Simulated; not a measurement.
# GeH₂+ (doublet): correlated methods under varied settings

What do other methods and options give for GeH₂+ (doublet) at this geometry, and how long do they take?

The runs use an electronic-structure code, Gaussian basis; the settings change from run to run.

16 further runs of the same task are left out: 4 for a known fault of the program, 3 that didn't finish, 9 set aside as unsound or not needed.

### Step 1. The geometry

The geometry is a PBE0/def2-TZVP stationary point (not a proven minimum). No spin-orbit coupling is included. 

3 atoms, charge 1, spin multiplicity 2.

Atoms are counted from 1 here; the program's logs count them from 0.

Bond lengths: Ge1–H2 1.552 Å, Ge1–H3 1.552 Å. Angles: H2–Ge1–H3 120.9°.

### Step 2. MP2 on UHF/def2-TZVP

Input file in.yaml:

```yaml
crystal:
  periodic: [false, false, false]
  atoms:
    - {symbol: Ge, position_ang: [0.000000, -0.020660, 0.000000]}
    - {symbol: H, position_ang: [0.000000, 0.744460, -1.349862]}
    - {symbol: H, position_ang: [0.000000, 0.744460, 1.349862]}
basis:
  gaussian: {orbitals: def2-TZVP}
total_charge: 1
magnetization: {spin_polarized: true, initial_magnetization: 1}
correlation: {method: mp2, electrons: outside_noble_gas}
```

On the command line:

```
> dft run in.yaml --threads 1 --pin off --events-out ev --progress --plain --max-ram 2393MiB
```

What it wrote:

```text
Functional definition: HF
  name "HF"
  cite "Fock, Z. Phys. 61, 126 (1930) doi:10.1007/BF01340294"
  parent pbe
  exchange = exact_x
  correlation = 0
423 factors; integrals over basis functions are off by at most 8.2e-4 eV
mean field evaluation 1: about -56495.3586 eV, gradient 6.9e0 eV
mean field evaluation 2: about -56495.3587 eV, gradient 6.9e0 eV
mean field evaluation 4: about -56495.8537 eV, gradient 1.2e0 eV
mean field evaluation 8: about -56495.8662 eV, gradient 2.5e-4 eV
mean field -56495.86623337 eV, -2076.1847898029 hartree, gradient 1.7e-6 eV, S^2 0.757874; 0 other end points of the search recorded, 0 dependent functions left out
14 core orbitals not correlated: weight in the atoms' cores, before any rotation towards them, 1.000 or more for the frozen orbitals, at most 0.000 for the correlated occupied ones
reference -56495.86623337 eV, -2076.1847898029 hartree; 3, 2 occupied and 43, 44 virtual orbitals, 423 factors
second order -1.86727385 eV of doubles, -0.00000000 eV of singles
Total energy: -56497.73350722 eV, -2076.2534108511 hartree
```

Wall time 0.42 s (1 thread of Arm Neoverse V2, shared host).

From the report: ⟨S²⟩ of the determinant 0.758 (pure doublet: 0.75).

### Step 3. CASCI(3,3)/STO-3G

Input file in.yaml:

```yaml
crystal:
  periodic: [false, false, false]
  atoms:
    - {symbol: Ge, position_ang: [0.000000, -0.020660, 0.000000]}
    - {symbol: H, position_ang: [0.000000, 0.744460, -1.349862]}
    - {symbol: H, position_ang: [0.000000, 0.744460, 1.349862]}
basis:
  gaussian: {orbitals: STO-3G}
total_charge: 1
magnetization: {spin_polarized: false, initial_magnetization: 1}
hamiltonian: {pseudopotentials: {relativity: none}}
correlation: {active_space: {window: {electrons: 3, orbitals: 3}, fixed_orbitals: true}}
scf: {lower_state_search: off}
output: {forces: true}
```

The command is unchanged.

What it wrote:

```text
Functional definition: HF
  name "HF"
  cite "Fock, Z. Phys. 61, 126 (1930) doi:10.1007/BF01340294"
  parent pbe
  exchange = exact_x
  correlation = 0
these checks for a lower state are left out or cut short: starts, cluster_reference, orbital_swaps, neighbouring_geometries, increment
200 factors; integrals over basis functions are off by at most 9.2e-6 eV
mean field evaluation 1: about -55854.4014 eV, gradient 5.8e0 eV
mean field evaluation 2: about -55854.4013 eV, gradient 5.8e0 eV
mean field evaluation 4: about -55854.7762 eV, gradient 2.1e-1 eV
mean field evaluation 8: about -55854.7759 eV, gradient 2.1e-6 eV
mean field -55854.77594719 eV, -2052.6251563324 hartree, gradient 3.5e-6 eV, S^2 0.750000; 0 other end points of the search recorded, 0 dependent functions left out
reference -55854.77594719 eV, -2052.6251563324 hartree; 17, 16 occupied and 3, 4 virtual orbitals, 200 factors
state -55854.78344846 eV, -2052.6254319990 hartree
the calculation of the forces begins
Total energy: -55854.78344846 eV, -2052.6254319990 hartree
Atom 0 at     0.000000    -0.020660     0.000000 Å, force    -0.000000     1.634828    -0.000000 eV/Å
Atom 1 at     0.000000     0.744460    -1.349862 Å, force     0.000000    -0.817414     1.569571 eV/Å
Atom 2 at     0.000000     0.744460     1.349862 Å, force     0.000000    -0.817414    -1.569571 eV/Å
Dipole moment:    -0.000000    -0.009739     0.000000 e Å
Checks for a lower state left out: starts, cluster_reference, orbital_swaps, neighbouring_geometries, increment
```

Wall time 0.12 s (1 thread of Arm Neoverse V2, shared host).

From the report: 2 determinants; active occupations 2.00, 1.00, 0.00.

### Step 4. NEVPT4(SD)(5,3)/cc-pVDZ

Input file in.yaml:

```yaml
crystal:
  periodic: [false, false, false]
  atoms:
    - {symbol: Ge, position_ang: [0.000000, -0.020660, 0.000000]}
    - {symbol: H, position_ang: [0.000000, 0.744460, -1.349862]}
    - {symbol: H, position_ang: [0.000000, 0.744460, 1.349862]}
basis:
  gaussian: {orbitals: cc-pVDZ}
total_charge: 1
magnetization: {spin_polarized: false, initial_magnetization: 1}
correlation: {method: fic_nevpt4_sd, electrons: outside_noble_gas, active_space: {window: {electrons: 5, orbitals: 3}}}
```

Launched as before.

What it wrote:

```text
Functional definition: HF
  name "HF"
  cite "Fock, Z. Phys. 61, 126 (1930) doi:10.1007/BF01340294"
  parent pbe
  exchange = exact_x
  correlation = 0
413 factors; integrals over basis functions are off by at most 1.2e-3 eV
mean field evaluation 1: about -56494.5232 eV, gradient 6.7e0 eV
mean field evaluation 2: about -56494.5235 eV, gradient 6.7e0 eV
mean field evaluation 4: about -56494.9237 eV, gradient 4.8e-1 eV
mean field evaluation 8: about -56494.9271 eV, gradient 8.2e-6 eV
mean field -56494.92708928 eV, -2076.1502768939 hartree, gradient 2.2e-6 eV, S^2 0.750000; 0 other end points of the search recorded, 0 dependent functions left out
reference -56494.92708928 eV, -2076.1502768939 hartree; 17, 16 occupied and 20, 21 virtual orbitals, 413 factors
state -56494.92708928 eV, -2076.1502768939 hartree
state -56494.92708928 eV, -2076.1502768939 hartree; corrected -56497.02843238 eV, -2076.2274998288 hartree
Total energy: -56497.02843238 eV, -2076.2274998288 hartree
```

Wall time 0.57 s (1 thread of Arm Neoverse V2, shared host).

From the report: 2 determinants; active occupations 2.00, 2.00, 1.00.

### Step 5. CCSD(T) on ROHF/STO-3G

Input file in.yaml:

```yaml
crystal:
  periodic: [false, false, false]
  atoms:
    - {symbol: Ge, position_ang: [0.000000, -0.020660, 0.000000]}
    - {symbol: H, position_ang: [0.000000, 0.744460, -1.349862]}
    - {symbol: H, position_ang: [0.000000, 0.744460, 1.349862]}
basis:
  gaussian: {orbitals: STO-3G, point_charges: [{charge: -0.50, position_ang: [3.877, 0.165, -0.192]}]}
total_charge: 1
magnetization: {spin_polarized: false, initial_magnetization: 1}
hamiltonian: {pseudopotentials: {relativity: scalar}}
correlation: {method: ccsd_t, electrons: outside_noble_gas}
scf: {omitted_lower_state_checks: [cluster_reference]}
output: {forces: true}
```

Same command.

What it wrote:

```text
Functional definition: HF
  name "HF"
  cite "Fock, Z. Phys. 61, 126 (1930) doi:10.1007/BF01340294"
  parent pbe
  exchange = exact_x
  correlation = 0
these checks for a lower state are left out or cut short: cluster_reference
200 factors; integrals over basis functions are off by at most 9.2e-6 eV
mean field evaluation 1: about -56313.5605 eV, gradient 5.7e0 eV
mean field evaluation 2: about -56313.5605 eV, gradient 5.7e0 eV
mean field evaluation 4: about -56313.9274 eV, gradient 2.1e-1 eV
mean field evaluation 8: about -56313.9273 eV, gradient 1.9e-6 eV
mean field -56313.92732498 eV, -2069.4986582423 hartree, gradient 3.4e-6 eV, S^2 0.750000; 0 other end points of the search recorded, 0 dependent functions left out
14 core orbitals not correlated: weight in the atoms' cores, before any rotation towards them, 0.978 or more for the frozen orbitals, at most 0.030 for the correlated occupied ones
reference -56313.92732498 eV, -2069.4986582423 hartree; 3, 2 occupied and 3, 4 virtual orbitals, 200 factors
second order -0.67015559 eV of doubles, -0.00243950 eV of singles
cycle   1  -0.91344080 eV  change   -2.4e-1 eV  update   4.6e-2
cycle   2  -1.06580201 eV  change   -1.5e-1 eV  update   2.0e-2
cycle   3  -1.06785346 eV  change   -2.1e-3 eV  update   3.7e-3
cycle   4  -1.06934011 eV  change   -1.5e-3 eV  update   1.1e-3
cycle   5  -1.06859539 eV  change    7.4e-4 eV  update   3.0e-4
cycle   6  -1.06890393 eV  change   -3.1e-4 eV  update   1.3e-4
cycle   7  -1.06880383 eV  change    1.0e-4 eV  update   6.4e-5
cycle   8  -1.06884218 eV  change   -3.8e-5 eV  update   3.4e-5
cycle   9  -1.06883053 eV  change    1.2e-5 eV  update   1.3e-5
cycle  10  -1.06883313 eV  change   -2.6e-6 eV  update   2.7e-6
cycle  11  -1.06883240 eV  change    7.3e-7 eV  update   5.5e-7
perturbative correction -0.01200009 eV, -0.0004409952 hartree
the calculation of the forces begins
Total energy: -56315.00815747 eV, -2069.5383781037 hartree
Relativity: scalar
Atom 0 at     0.000000    -0.020660     0.000000 Å, force     0.532836     0.919102    -0.026330 eV/Å
Atom 1 at     0.000000     0.744460    -1.349862 Å, force    -0.003325    -0.446280     0.931086 eV/Å
Atom 2 at     0.000000     0.744460     1.349862 Å, force     0.004185    -0.447434    -0.933801 eV/Å
Dipole moment:     0.052973    -0.001208    -0.002548 e Å
Checks for a lower state left out: cluster_reference
```

Wall time 0.24 s (1 thread of Arm Neoverse V2, shared host).

From the report: correlation -1.0808 eV; T1 0.009; largest double amplitude 0.07.

### Step 6. BCCD(T) on ROHF/def2-TZVP

Input file in.yaml:

```yaml
crystal:
  periodic: [false, false, false]
  atoms:
    - {symbol: Ge, position_ang: [0.000000, -0.020660, 0.000000]}
    - {symbol: H, position_ang: [0.000000, 0.744460, -1.349862]}
    - {symbol: H, position_ang: [0.000000, 0.744460, 1.349862]}
basis:
  gaussian: {orbitals: def2-TZVP, fitting: {mean_field: def2-universal-jkfit}}
total_charge: 1
magnetization: {spin_polarized: false, initial_magnetization: 1}
correlation: {method: bccd_t, electrons: outside_noble_gas}
accuracy: high
scf: {lower_state_search: full}
```

Launched as before.

What it wrote:

```text
Functional definition: HF
  name "HF"
  cite "Fock, Z. Phys. 61, 126 (1930) doi:10.1007/BF01340294"
  parent pbe
  exchange = exact_x
  correlation = 0
302 factors; integrals over basis functions are off by at most 6.7e-1 eV
mean field evaluation 1: about -56495.3484 eV, gradient 8.1e0 eV
mean field evaluation 2: about -56495.7452 eV, gradient 2.8e0 eV
mean field evaluation 4: about -56495.8005 eV, gradient 3.2e-1 eV
mean field evaluation 8: about -56495.3484 eV, gradient 8.1e0 eV
mean field evaluation 16: about -56480.1139 eV, gradient 3.9e1 eV
mean field evaluation 32: about -56473.3642 eV, gradient 2.6e1 eV
mean field -56495.80121631 eV, -2076.1824004700 hartree, gradient 2.4e-8 eV, S^2 0.750000; 4 other end points of the search recorded, 0 dependent functions left out
determinant -56495.80121631 eV, -2076.1824004700 hartree, with singles and doubles -56498.30642670 eV, -2076.2744652535 hartree
determinant -56493.53329291 eV, -2076.0990558221 hartree, with singles and doubles -56496.41260028 eV, -2076.2048684164 hartree
14 core orbitals not correlated: weight in the atoms' cores, before any rotation towards them, 1.000 or more for the frozen orbitals, at most 0.000 for the correlated occupied ones
reference -56495.80121631 eV, -2076.1824004700 hartree; 3, 2 occupied and 43, 44 virtual orbitals, 302 factors
second order -1.88071888 eV of doubles, -0.03109508 eV of singles
cycle   1  -2.46047920 eV  change   -1.5e-1 eV  update   1.7e-2
cycle   2  -2.46380087 eV  change   -3.3e-3 eV  update   4.8e-3
cycle   3  -2.46588913 eV  change   -2.1e-3 eV  update   1.8e-3
cycle   4  -2.46640222 eV  change   -5.1e-4 eV  update   6.1e-4
cycle   5  -2.46642535 eV  change   -2.3e-5 eV  update   2.2e-4
cycle   6  -2.46645783 eV  change   -3.2e-5 eV  update   7.6e-5
cycle   7  -2.46646146 eV  change   -3.6e-6 eV  update   2.1e-5
cycle   8  -2.46645795 eV  change    3.5e-6 eV  update   6.9e-6
cycle   9  -2.46645741 eV  change    5.4e-7 eV  update   2.5e-6
cycle  10  -2.46645774 eV  change   -3.3e-7 eV  update   6.9e-7
cycle  11  -2.46645775 eV  change   -5.5e-9 eV  update   1.7e-7
cycle  12  -2.46645777 eV  change   -2.3e-8 eV  update   5.3e-8
cycle  13  -2.46645774 eV  change    3.2e-8 eV  update   2.3e-8
cycle  14  -2.46645773 eV  change    1.0e-8 eV  update   3.1e-8
cycle  15  -2.46645772 eV  change    1.1e-8 eV  update   1.1e-8
cycle  16  -2.46645772 eV  change    2.2e-9 eV  update   3.1e-9
cycle  17  -2.46645772 eV  change   8.6e-10 eV  update  9.6e-10
cycle  18  -2.46645771 eV  change   2.9e-10 eV  update  2.9e-10
perturbative correction -0.05088261 eV, -0.0018699013 hartree
Total energy: -56498.31855663 eV, -2076.2749110205 hartree
```

Wall time 2 s (1 thread of Arm Neoverse V2, shared host).

From the report: correlation -2.5173 eV; largest double amplitude 0.05.

(Continued in part 2 of 2.)
